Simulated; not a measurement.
# CrSi4Mo: a closer look at a trial structure

Aim: for this structure of CrSi4Mo, compute bands, density of states and charges, tighten the relaxation, test it by its phonons and repeat the electronic structure at other levels of theory.

Computed with an electronic-structure code (DFT PBE, scalar-relativistic, plane waves, PAW, unless a step names another level, unless a step's input says otherwise).

**1. The structure to begin with**

Symmetry: P4/mmm, No. 123, tetragonal system. Conventional cell: a = 3.156 Å, b = 3.156 Å, c = 7.705 Å, α = 90.00°, β = 90.00°, γ = 90.00°. Cr (site symmetry 4/mmm) is surrounded by 10 Si at 2.53 to 2.54 Å. Around Si (site symmetry 4mm) lie 5 Si at 2.43 to 2.59 Å and 4 Cr at 2.54 Å and 1 Mo at 2.64 Å. Si (site symmetry 4mm) is surrounded by 1 Cr at 2.53 Å and 5 Si at 2.59 to 2.65 Å and 4 Mo at 2.60 Å. Mo (site symmetry 4/mmm) has 10 Si at 2.60 to 2.64 Å as nearest neighbours.

Structure file:

```cif
data_structure
_symmetry_space_group_name_H-M 'P4/mmm'
_symmetry_Int_Tables_number 123
_cell_length_a 3.1558
_cell_length_b 3.1558
_cell_length_c 7.7049
_cell_angle_alpha 90.000
_cell_angle_beta 90.000
_cell_angle_gamma 90.000
_cell_volume 76.73
loop_
_atom_site_label
_atom_site_type_symbol
_atom_site_symmetry_multiplicity
_atom_site_Wyckoff_symbol
_atom_site_fract_x
_atom_site_fract_y
_atom_site_fract_z
_atom_site_occupancy
Cr1 Cr 1 d 0.50000 0.50000 0.50000 1
Si1 Si 2 g 0.00000 0.00000 0.65779 1
Si2 Si 2 h 0.50000 0.50000 0.17210 1
Mo1 Mo 1 a 0.00000 0.00000 0.00000 1
```

It is the end of an earlier relaxation with the same method, from a generated guess; it is a trial structure. At a tolerance of 0.05 Å it has space group P4/mmm (No. 123); it has 12.79 Å³/atom, an uncorrected energy of -0.42 eV/atom over the elements.

**2. Bands, states and charges**

Contents of input.yaml:

```yaml
crystal:
  lattice:
    - [3.1557819826, 0.0, 0.0]
    - [0.0, 3.1557819826, 0.0]
    - [0.0, 0.0, 7.7049274519]
  atoms:
    - { symbol: Cr, position: [0.5, 0.5, 0.5] }
    - { symbol: Si, position: [0.0, 0.0, 0.6577907231] }
    - { symbol: Si, position: [0.5, 0.5, 0.1720999795] }
    - { symbol: Si, position: [0.0, 0.0, 0.3422092769] }
    - { symbol: Si, position: [0.5, 0.5, 0.8279000205] }
    - { symbol: Mo, position: [0.0, 0.0, 0.0] }
basis:
  ecutwfc: 420
kpoints:
  mp_grid: { grid: [12, 12, 6] }
  band_path:
    path:
      - [[0.0, 0.0, 0.0], [0.0, 0.5, 0.0], [0.5, 0.5, 0.0], [0.0, 0.0, 0.0], [0.0, 0.0, 0.5], [0.0, 0.5, 0.5], [0.5, 0.5, 0.5], [0.0, 0.0, 0.5]]
      - [[0.0, 0.5, 0.0], [0.0, 0.5, 0.5]]
      - [[0.5, 0.5, 0.0], [0.5, 0.5, 0.5]]
    npoints: 14
hamiltonian:
  xc: pbe
scf:
  occupations: { method: gaussian, width: 0.1 }
  n_extra_bands: 15
output:
  forces: true
  stress: true
  eigenvalues: true
  populations: true
  dos: { projected: true, de: 0.02, nscf_kmesh: { grid: [15, 15, 8] } }
  bader: true
  write_density: true
  write_potential: true
  elf: true
  volumetric_format: npy
```

Run with:

```sh
> dft run input.yaml --threads 1 --pin off --max-ram 2560MiB --backend cpu --events-out ev --progress --plain --runs-dir out
```

The log of the run:

```text
Warning: RAYON_NUM_THREADS=1 ignored (pool sized by the plan → 1); use --threads N
scf.n_extra_bands = 15 over 22 filled bands (N_el = 44.0): the run solves 37 bands
Engine: dft, x86_64-unknown-linux-gnu
Pseudopotentials: kind: paw
Pseudopotential: Cr, paw, valence charge 14, recommended cutoff 420 eV (normal), Cr.paw
Pseudopotential: Si, paw, valence charge 4, recommended cutoff 420 eV (normal), Si.paw
Pseudopotential: Mo, paw, valence charge 14, recommended cutoff 420 eV (normal), Mo.paw
Functional definition: PBE
  parameter kappa = 0.804
  parameter beta = 0.06672455060314922
  exchange = pbe_x(kappa = kappa, mu = beta*pi^2/3)
  correlation = pbe_c(beta = beta)
Crystal: 6 atoms, lattice volume = 76.733 Å³
Basis set: ecut = 420 eV, 1521 PW (Γ), exchange–correlation on 48×48×108 points (8 copies of the dense FFT grid, shifted against one another)
Bands: 37, of which v1, the nominal top of the filled ones, is band 22 counted from 1 (21 counted from 0)
Symmetry: 16 space group operations
Space group: P4/mmm (ITA 123), of the structure as read, at distance tolerance 4.2e-5 Å
k-points: 112 of 864
Non-local potential: Cr, projectors of the file, l = 0: 3, l = 1: 2, l = 2: 3, l = 3: 1
Non-local potential: Si, projectors of the file, l = 0: 2, l = 1: 2, l = 2: 2
Non-local potential: Mo, projectors of the file, l = 0: 3, l = 1: 2, l = 2: 2, l = 3: 1
PAW form: soft (Blöchl's): semilocal exchange-correlation on the pseudo side does not see the compensation charge
PAW one-centre angular grid: Cr, 590 points (default); XC on 64 Gauss nodes
PAW one-centre angular grid: Si, 110 points (default); XC on 64 Gauss nodes
PAW one-centre angular grid: Mo, 590 points (default); XC on 64 Gauss nodes
Initial density: superposition of atomic densities (neutral atoms: chi_scale 0, normalization atom), corrected by the library's trained network
Initial wavefunctions: pseudopotential atomic-orbital guess
Functional: x = pbe(κ = 0.804, μ = 0.2195149727645171), c = pbe(β = 0.06672455060314922)
SCF iter   1: F=—  HF=-10879.506436 eV  |F-HF|=—  |Δ(HF+E_count)|=         —  Δρ=5.91e-3  dr2=4.52e-2  ethr=1.77e-3  ⟨swp⟩=5.3  Hψ=17856  notcnv=0  defer=158
preconditioner: auto → Kerker (q_TF=auto, 2.487 Å⁻¹)  [metal: Δε(μ)=0.019 eV  Ē_g=9.423 eV  σ=0.100 eV  W_gap=0.11  n_scr=18 (ndim 8)  ℏωp=22.4 eV  f_vac=0.000  D(μ)=0.45/eV (n_scr^D=2)]
SCF iter   2: F=—  HF=-10879.504274 eV  |F-HF|=—  |Δ(HF+E_count)|=   2.16e-3  Δρ=3.57e-3  dr2=2.16e-2  ethr=1.03e-4  ⟨swp⟩=1.0  Hψ=5040  notcnv=0  defer=213
SCF iter   3: F=—  HF=-10879.502366 eV  |F-HF|=—  |Δ(HF+E_count)|=   1.91e-3  Δρ=5.91e-4  dr2=4.66e-4  ethr=4.91e-5  ⟨swp⟩=1.2  Hψ=3305  notcnv=0  defer=213
SCF iter   4: F=—  HF=-10879.502305 eV  |F-HF|=—  |Δ(HF+E_count)|=   6.09e-5  Δρ=1.81e-4  dr2=1.69e-4  ethr=1.06e-6  ⟨swp⟩=2.3  Hψ=4444  notcnv=0  defer=213
SCF iter   5: F=—  HF=-10879.502287 eV  |F-HF|=—  |Δ(HF+E_count)|=   1.82e-5  Δρ=6.16e-5  dr2=1.04e-5  ethr=3.85e-7  ⟨swp⟩=1.2  Hψ=3359  notcnv=0  defer=213
SCF iter   6: F=—  HF=-10879.502334 eV  |F-HF|=—  |Δ(HF+E_count)|=   4.69e-5  Δρ=2.77e-5  dr2=1.64e-6  ethr=2.37e-8  ⟨swp⟩=2.0  Hψ=4168  notcnv=0  defer=213
SCF iter   7: F=-10879.502334 eV  HF=-10879.502334 eV  |F-HF|=1.26e-8  |Δ(HF+E_count)|=   1.55e-7  Δρ=4.92e-6  dr2=2.04e-8  ethr=2.27e-10  ⟨swp⟩=12.0  Hψ=27464  notcnv=0
SCF 1 converged in 7 iterations: F = -10879.502334 eV  dr2 = 2.04e-8
NSCF: frozen V_eff on 129 k-points
NSCF: frozen V_eff on 180 k-points
SCF converged after 7 iterations
Free energy (F): -10879.502334 eV
Harris-Foulkes:  -10879.502334 eV  (|F-HF|=1.26e-8)
Internal energy: -10879.500335 eV  (E = F + TS)
E sigma→0 (E₀):  -10879.501334 eV
Entropy (-TS):   -0.001999 eV (-0.333 meV/atom)
Fermi energy:    15.378129 eV
--- Per-component energies (eV) ---
  E_band       = -185.276645
  E_kinetic    = 964.837347
  E_local      = -2925.995409  (includes V_loc(G=0)·N_el)
  E_nonlocal   = 321.350545
  E_hartree    = 1227.936276
  E_xc         = -553.092533
  E_vxc        = -606.732079  (∫ρ·V_xc dr)
  E_paw        = -6447.907969  (= ΣΔE_a)
  E_vpaw       = -394.604762  (= ΣTr[D̂ρ^β])
  E_aug_tail   = 0.000411  (compensation charges beyond the density's cutoff)
  E_ewald      = -3466.629002
  E_smearing   = -0.001999  (= −TS)
  E_closure    = 0.000000  (closes the sum)
  Σ components = -10879.502334   (vs F -10879.502334, Δ=0.00e0)
--- Forces (eV/Å), atoms counted from 1 ---
  atom   1  Cr     0.00000000     0.00000000     0.00000000
  atom   2  Si     0.00000000     0.00000000     0.00295330
  atom   3  Si     0.00000000     0.00000000    -0.00059128
  atom   4  Si     0.00000000     0.00000000    -0.00295330
  atom   5  Si     0.00000000     0.00000000     0.00059128
  atom   6  Mo     0.00000000     0.00000000     0.00000000
  max |Σ_I F_I| component: 3.25e-19 eV/Å
--- Stress (GPa, compression-positive) ---
        0.022019       0.000000       0.000000
        0.000000       0.022019       0.000000
        0.000000       0.000000      -0.006739
  P = ⅓ Tr σ = 0.0124 GPa (0.124 kbar)
--- Band table (eV; the first three rows and the last of 112) ---
  k-point 0: bands = ["-56.1255", "-45.2689", "-27.5382", "-27.5382", "-27.4123", "-19.4665", "-19.3196", "-19.3196", "1.6859", "3.5333", "5.1954", "9.2883", "12.0212", "12.0280", "13.0682", "13.0682", "13.1712", "13.4976", "14.9052", "14.9052", "14.9202", "14.9202", "15.3166", "16.0431", "18.4371", "18.6943", "18.7734", "18.9839", "18.9839", "19.7727", "19.7727", "20.7485", "20.8451", "20.9265", "23.5686", "24.7604", "24.7604"]
  k-point 1: bands = ["-56.1255", "-45.2689", "-27.5382", "-27.5382", "-27.4123", "-19.4665", "-19.3196", "-19.3196", "1.7575", "3.2645", "5.5555", "8.9091", "12.0304", "12.3537", "13.1140", "13.1140", "13.1523", "13.5330", "14.3974", "14.3974", "15.3173", "15.5106", "15.5106", "16.0421", "17.8865", "18.4482", "18.4482", "18.8838", "19.2586", "19.7952", "20.3227", "20.3227", "20.6963", "21.4936", "23.9630", "23.9630", "24.1096"]
  k-point 2: bands = ["-56.1255", "-45.2689", "-27.5382", "-27.5382", "-27.4123", "-19.4665", "-19.3196", "-19.3196", "1.9672", "2.7828", "6.3096", "8.1031", "12.0495", "12.9287", "13.1140", "13.2399", "13.2399", "13.6004", "13.9864", "13.9864", "15.3187", "16.0401", "16.1785", "16.1785", "17.4627", "17.6716", "17.6716", "18.7336", "19.1754", "19.8460", "20.3307", "21.1408", "21.1408", "21.7087", "23.0198", "23.0198", "25.2777"]
  k-point 111: bands = ["-56.1167", "-45.2259", "-27.5938", "-27.5938", "-27.3988", "-19.5671", "-19.5671", "-19.3964", "6.4690", "6.8252", "8.8445", "8.8445", "9.3837", "9.4080", "9.5084", "9.5084", "12.4209", "12.7046", "12.7046", "12.8749", "13.8240", "13.8240", "15.5291", "16.3137", "16.3159", "17.9385", "18.0051", "18.3378", "18.5593", "18.5593", "19.1730", "19.1730", "20.2782", "21.2687", "25.5172", "25.5172", "25.5439"]
--- Löwdin populations: 6 sites ---
  site symbol       q [e]
     0     Cr     13.9359
     1     Si      3.8960
     2     Si      3.8687
     3     Si      3.8960
     4     Si      3.8687
     5     Mo     14.0860
  spilling = 0.010197 (of n_electrons = 44.000000)
--- Bader charges: 6 sites ---
  site symbol  charge [e]  shift [e]
     0     Cr      0.3888     0.0044
     1     Si     -0.1656     0.0017
     2     Si     -0.0869     0.0014
     3     Si     -0.1656     0.0017
     4     Si     -0.0869     0.0014
     5     Mo      0.1162     0.0040
  estimated error of the sums over rays = 8.7e-4 e
```

Run time: 1.8 min. Hardware: 1 thread of Intel Xeon at 2.70GHz, shared host; peak memory 0.62 GiB.

By site:

```
atom  Löwdin electrons  Bader charge (e)  Bader volume (Å³)
 Cr1             13.94             +0.39               10.7
 Si2              3.90             -0.17               13.2
 Si3              3.87             -0.09               12.7
 Si4              3.90             -0.17               13.2
 Si5              3.87             -0.09               12.7
 Mo6             14.09             +0.12               14.4
```

The Löwdin counts miss 0.45 of the 44 electrons, which the atomic orbitals do not span, so they are no charges.

bands.tsv at the labelled points (eV, zero at the Fermi level; the bands nearest the Fermi level):

| point | band 19 | band 20 | band 21 | band 22 | band 23 | band 24 | band 25 | band 26 |
| --- | --- | --- | --- | --- | --- | --- | --- | --- |
| Γ | -0.47 | -0.47 | -0.46 | -0.46 | -0.06 | 0.67 | 3.06 | 3.32 |
| X | -1.95 | -1.78 | -0.58 | -0.58 | 0.90 | 2.07 | 2.42 | 3.01 |
| M | -2.53 | -2.53 | -1.60 | -1.60 | 0.94 | 1.46 | 2.41 | 2.50 |
| Γ | -0.47 | -0.47 | -0.46 | -0.46 | -0.06 | 0.67 | 3.06 | 3.32 |
| Z | -1.60 | -1.60 | -0.06 | 0.66 | 1.51 | 1.51 | 1.54 | 1.54 |
| R | -2.02 | -1.99 | -0.45 | -0.41 | 0.99 | 2.30 | 3.19 | 3.21 |
| A | -2.67 | -2.50 | -1.55 | -1.55 | 0.15 | 0.94 | 0.94 | 2.56 |
| Z | -1.60 | -1.60 | -0.06 | 0.66 | 1.51 | 1.51 | 1.54 | 1.54 |
| X | -1.95 | -1.78 | -0.58 | -0.58 | 0.90 | 2.07 | 2.42 | 3.01 |
| R | -2.02 | -1.99 | -0.45 | -0.41 | 0.99 | 2.30 | 3.19 | 3.21 |
| M | -2.53 | -2.53 | -1.60 | -1.60 | 0.94 | 1.46 | 2.41 | 2.50 |
| A | -2.67 | -2.50 | -1.55 | -1.55 | 0.15 | 0.94 | 0.94 | 2.56 |

Counts of states by energy window (eV from the Fermi level), total and by projection:

```csv
from,to,total,Cr 3d,Si 3s,Si 3p,Mo 4d
-8,-7,1.15,0.09,0.40,0.45,0.17
-7,-6,1.42,0.10,0.21,0.82,0.21
-6,-5,2.36,0.19,0.13,1.62,0.31
-5,-4,1.53,0.15,0.23,0.78,0.29
-4,-3,2.86,0.36,0.36,1.10,0.85
-3,-2,5.84,1.39,0.30,2.15,1.75
-2,-1,5.08,2.10,0.15,1.52,1.14
-1,0,1.83,0.95,0.03,0.22,0.59
0,1,2.21,1.37,0.11,0.39,0.29
1,2,3.21,1.05,0.46,0.74,0.78
2,3,4.17,0.86,0.72,1.12,1.05
3,4,3.87,0.49,0.48,1.33,0.66
4,5,3.16,0.22,0.37,1.28,0.36
5,6,3.21,0.13,0.32,1.42,0.30
```

A further 22 or so states lie below the table's range.

Density in a lattice plane of the grid's cell (edges 3.16 and 7.70 Å, at 0.000 of the third edge), which holds Si and Mo.

Ten even steps from '0' (0.06 e/Å³) to '9' (6.30 e/Å³):
```
9730000037
2210000012
0000000000
0000000000
0000000000
0000000000
0000000000
0000000000
0000000000
0000000000
0000000000
0000000000
0000000000
0000000000
0000000000
0000000000
0000000000
2210000012
9730000037
9951000159
```
Columns run along the first of these edges and rows up along the second, over one cell in 10 and 20 even steps from the bottom left corner. Atoms in the plane (fractional): Si at (0.00, 0.66), Si at (0.00, 0.34), Mo at (0.00, 0.00).

ELF in the same plane.

Values, 12 rows by 6 columns:
```
0.66 0.49 0.21 0.39 0.21 0.49
0.36 0.37 0.33 0.28 0.33 0.37
0.67 0.66 0.34 0.12 0.34 0.66
0.54 0.30 0.49 0.24 0.49 0.30
0.32 0.58 0.59 0.39 0.59 0.58
0.60 0.58 0.46 0.35 0.46 0.58
0.32 0.58 0.59 0.39 0.59 0.58
0.54 0.30 0.49 0.24 0.49 0.30
0.67 0.66 0.34 0.12 0.34 0.66
0.36 0.37 0.33 0.28 0.33 0.37
0.66 0.49 0.21 0.39 0.21 0.49
0.23 0.70 0.19 0.33 0.19 0.70
```
Columns run along the first of these edges and rows up along the second, over one cell in 6 and 12 even steps from the bottom left corner. Atoms in the plane (fractional): Si at (0.00, 0.66), Si at (0.00, 0.34), Mo at (0.00, 0.00).

Both are smooth fields of the valence electrons: close to the nuclei they are not physical.

The highest ELF values outside the cores: 0.77 on the Si–Mo line, 0.9 Å from Si; 0.77 on the Si–Cr line, 0.8 Å from Si.

**3. Variant: starting moments, mp_grid.shift [0.5, 0.5, 0.5], spin_polarized true**

Contents of input.yaml:

```yaml
crystal:
  lattice:
    - [3.1557819826, 0.0, 0.0]
    - [0.0, 3.1557819826, 0.0]
    - [0.0, 0.0, 7.7049274519]
  atoms:
    - { symbol: Cr, position: [0.5, 0.5, 0.5], spin: 1.0 }
    - { symbol: Si, position: [0.0, 0.0, 0.6577907231], spin: 1.0 }
    - { symbol: Si, position: [0.5, 0.5, 0.1720999795], spin: 1.0 }
    - { symbol: Si, position: [0.0, 0.0, 0.3422092769], spin: 1.0 }
    - { symbol: Si, position: [0.5, 0.5, 0.8279000205], spin: 1.0 }
    - { symbol: Mo, position: [0.0, 0.0, 0.0], spin: 3.0 }
basis:
  ecutwfc: 420
kpoints:
  mp_grid: { grid: [12, 12, 6], shift: [0.5, 0.5, 0.5] }
hamiltonian:
  xc: pbe
scf:
  occupations: { method: gaussian, width: 0.1 }
output:
  forces: true
  eigenvalues: true
  stress: true
magnetization:
  spin_polarized: true
```

Run with:

```sh
> dft run input.yaml --threads 1 --pin off --max-ram 2560MiB --backend cpu --events-out ev --progress --plain --runs-dir out
```

The log of the run, shortened:

```text
Warning: RAYON_NUM_THREADS=1 ignored (pool sized by the plan → 1); use --threads N
[...]
[... 5 set-up lines as earlier in the session ...]
[...]
Crystal: 6 atoms, lattice volume = 76.733 Å³
Basis set: ecut = 420 eV, 1521 PW (Γ), exchange–correlation on 48×48×108 points (8 copies of the dense FFT grid, shifted against one another)
[...]
WARN: the starting moments were not kept: the SCF closed with an absolute magnetisation of 2.4e-6 μB, where they sum to 8 μB in size (6 sites). That is at most 0.1 of that sum. Measured as dr2_m measures the in/out step, that magnetisation stands 2.2e-12 eV from none, at or under the [...]
Fermi energy:    15.310680 eV
[...]
--- Forces (eV/Å), atoms counted from 1 ---
  atom   1  Cr     0.00000000     0.00000000     0.00000000
  atom   2  Si     0.00000000     0.00000000     0.00845612
  atom   3  Si     0.00000000     0.00000000    -0.01411633
  atom   4  Si     0.00000000     0.00000000    -0.00845612
  atom   5  Si     0.00000000     0.00000000     0.01411633
  atom   6  Mo    -0.00000000    -0.00000000     0.00000000
[...]
--- Stress (GPa, compression-positive) ---
        0.052325       0.000000       0.000000
        0.000000       0.052325       0.000000
        0.000000       0.000000      -0.031959
  P = ⅓ Tr σ = 0.0242 GPa (0.242 kbar)
--- Band table (eV; the first three rows and the last of 126) ---
[...]
```

Run time: 27 s. Hardware: 1 thread of Intel Xeon at 2.70GHz, shared host; peak memory 0.57 GiB.

```
    run     ending  energy change  pressure (GPa)  gap (eV)  force (eV/Å)  cycles     time
 step 2  converged              0             0.0      0.00          0.00       7  1.8 min
variant  converged   0.0 meV/atom             0.0      0.00          0.01      12     27 s
```

With the changed spin polarisation and k-point mesh the energy stays within 0.5 meV/atom: no moment survives, so both runs end on the same non-magnetic state.

[end of part 1 of 4]
